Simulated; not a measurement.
# Ta (P4/mbm): test of the smearing width, by script

How much does the smearing width move the energy of Ta (P4/mbm)? The task is a test of the smearing width, for Ta (P4/mbm).

Program: an electronic-structure code, driven from Python. Level of theory: DFT PBEsol, plane waves, PAW. These are calculated values, not measurements.

### Step 1. The structure

Symmetry: P4/mbm, No. 127, tetragonal system. The conventional cell has a = 22.709 Å, b = 22.709 Å, c = 2.377 Å, α = 90.00°, β = 90.00°, γ = 90.00°. Ta (site symmetry m2m) has 2 Ta at 2.38 Å as nearest neighbours.

Input file ta.cif:

```cif
data_Ta
_cell_length_a 22.709111
_cell_length_b 22.709111
_cell_length_c 2.377280
_cell_angle_alpha 90.00000
_cell_angle_beta 90.00000
_cell_angle_gamma 90.00000
_symmetry_space_group_name_H-M 'P 1'
_symmetry_Int_Tables_number 1
loop_
_symmetry_equiv_pos_as_xyz
'x, y, z'
loop_
_atom_site_label
_atom_site_type_symbol
_atom_site_fract_x
_atom_site_fract_y
_atom_site_fract_z
Ta1 Ta    0.318629    0.818629    0.000000
Ta2 Ta    0.681371    0.181371    0.000000
Ta3 Ta    0.181371    0.318629    0.000000
Ta4 Ta    0.818629    0.681371    0.000000
```

### Step 2. Script

smear_ta.py reads:

```python
# -*- coding: utf-8 -*-
import dft as az
from ase.io import read

atoms = read('ta.cif')
ta = az.Crystal.from_ase(atoms)

base = (
    ta.calculation()
    .basis(21 * az.Ha)
    .kpoints(length=24)
    .functional('pbesol')
)

rows = []
for value in [0.3, 0.2, 0.1, 0.05]:
    rep = base.occupations('cold', width=value).run(threads=1).report
    rows.append((value, rep['free_energy_ev'] / len(rep['lattice']['sites']), rep['n_iterations'], rep['n_kpoints']))

print('  width (eV)   F/atom (eV)    iterations      k-points')
for row in rows:
    print(f'{str(row[0]):>12s}  {row[1]:12.5f}  {row[2]:12d}  {row[3]:12d}')

for row in rows[:-1]:
    shift = 1000 * (row[1] - rows[-1][1])
    print(f'{row[0]}: {shift:+.2f} meV/atom' + ('  (within 2 meV)' if abs(shift) < 2 else ''))
```

### Step 3. Running it

Launch:

```bash
$ python smear_ta.py
```

The log of the run:

```text
  width (eV)   F/atom (eV)    iterations      k-points
         0.3   -9800.91090             9             6
         0.2   -9800.90396            10             6
         0.1   -9800.90224            10             6
        0.05   -9800.89896            11             6
0.3: -11.94 meV/atom
0.2: -5.00 meV/atom
0.1: -3.28 meV/atom
```

Wall time 3.9 min (1 thread of Arm Neoverse N1, shared host); peak memory 1.5 GiB.

### Step 4. The runs side by side

One row for each of the 4 runs:

```tsv
run	width (eV)	energy from run 4 (meV/atom)	the same at zero width (meV/atom)	SCF cycles	CPU time (s)
1	0.3	-11.94	-2.94	9	70
2	0.2	-5.00	-3.75	10	56
3	0.1	-3.28	-3.31	10	52
4	0.05	0.00	0.00	11	53
```

Energies are free energies F = E - TS of the smeared occupations. 

### Step 5. Summary of results

| quantity | value |
| --- | --- |
| runs compared | 4 |
| last run but one, from the last | -3.28 meV/atom |
| within 5 meV/atom of the last run from | 0.2 |

Going from 0.05 to 0.3 eV changes F by -11.9 meV an atom. This scheme is built to cancel the term in the square of the width, but that needs a smooth density of states and a fine mesh, and here a sizeable shift remains. Notes:
- Spin is left out of this run.
- The cell holds layers, chains or clusters in vacuum, no bulk phase.
- The mesh is modest for a metal, so energies can be off by several to tens of meV an atom and pressures by half a GPa or more; differences at equal mesh fare better.
- The free energy holds a sizeable smearing term, which stands for no physical temperature.
- The narrowest width needs the finest mesh, so the last row is no converged reference.
- Spin-orbit coupling, which matters for elements this heavy, is left out.
- This isn't the structure that Ta takes at ambient conditions. 
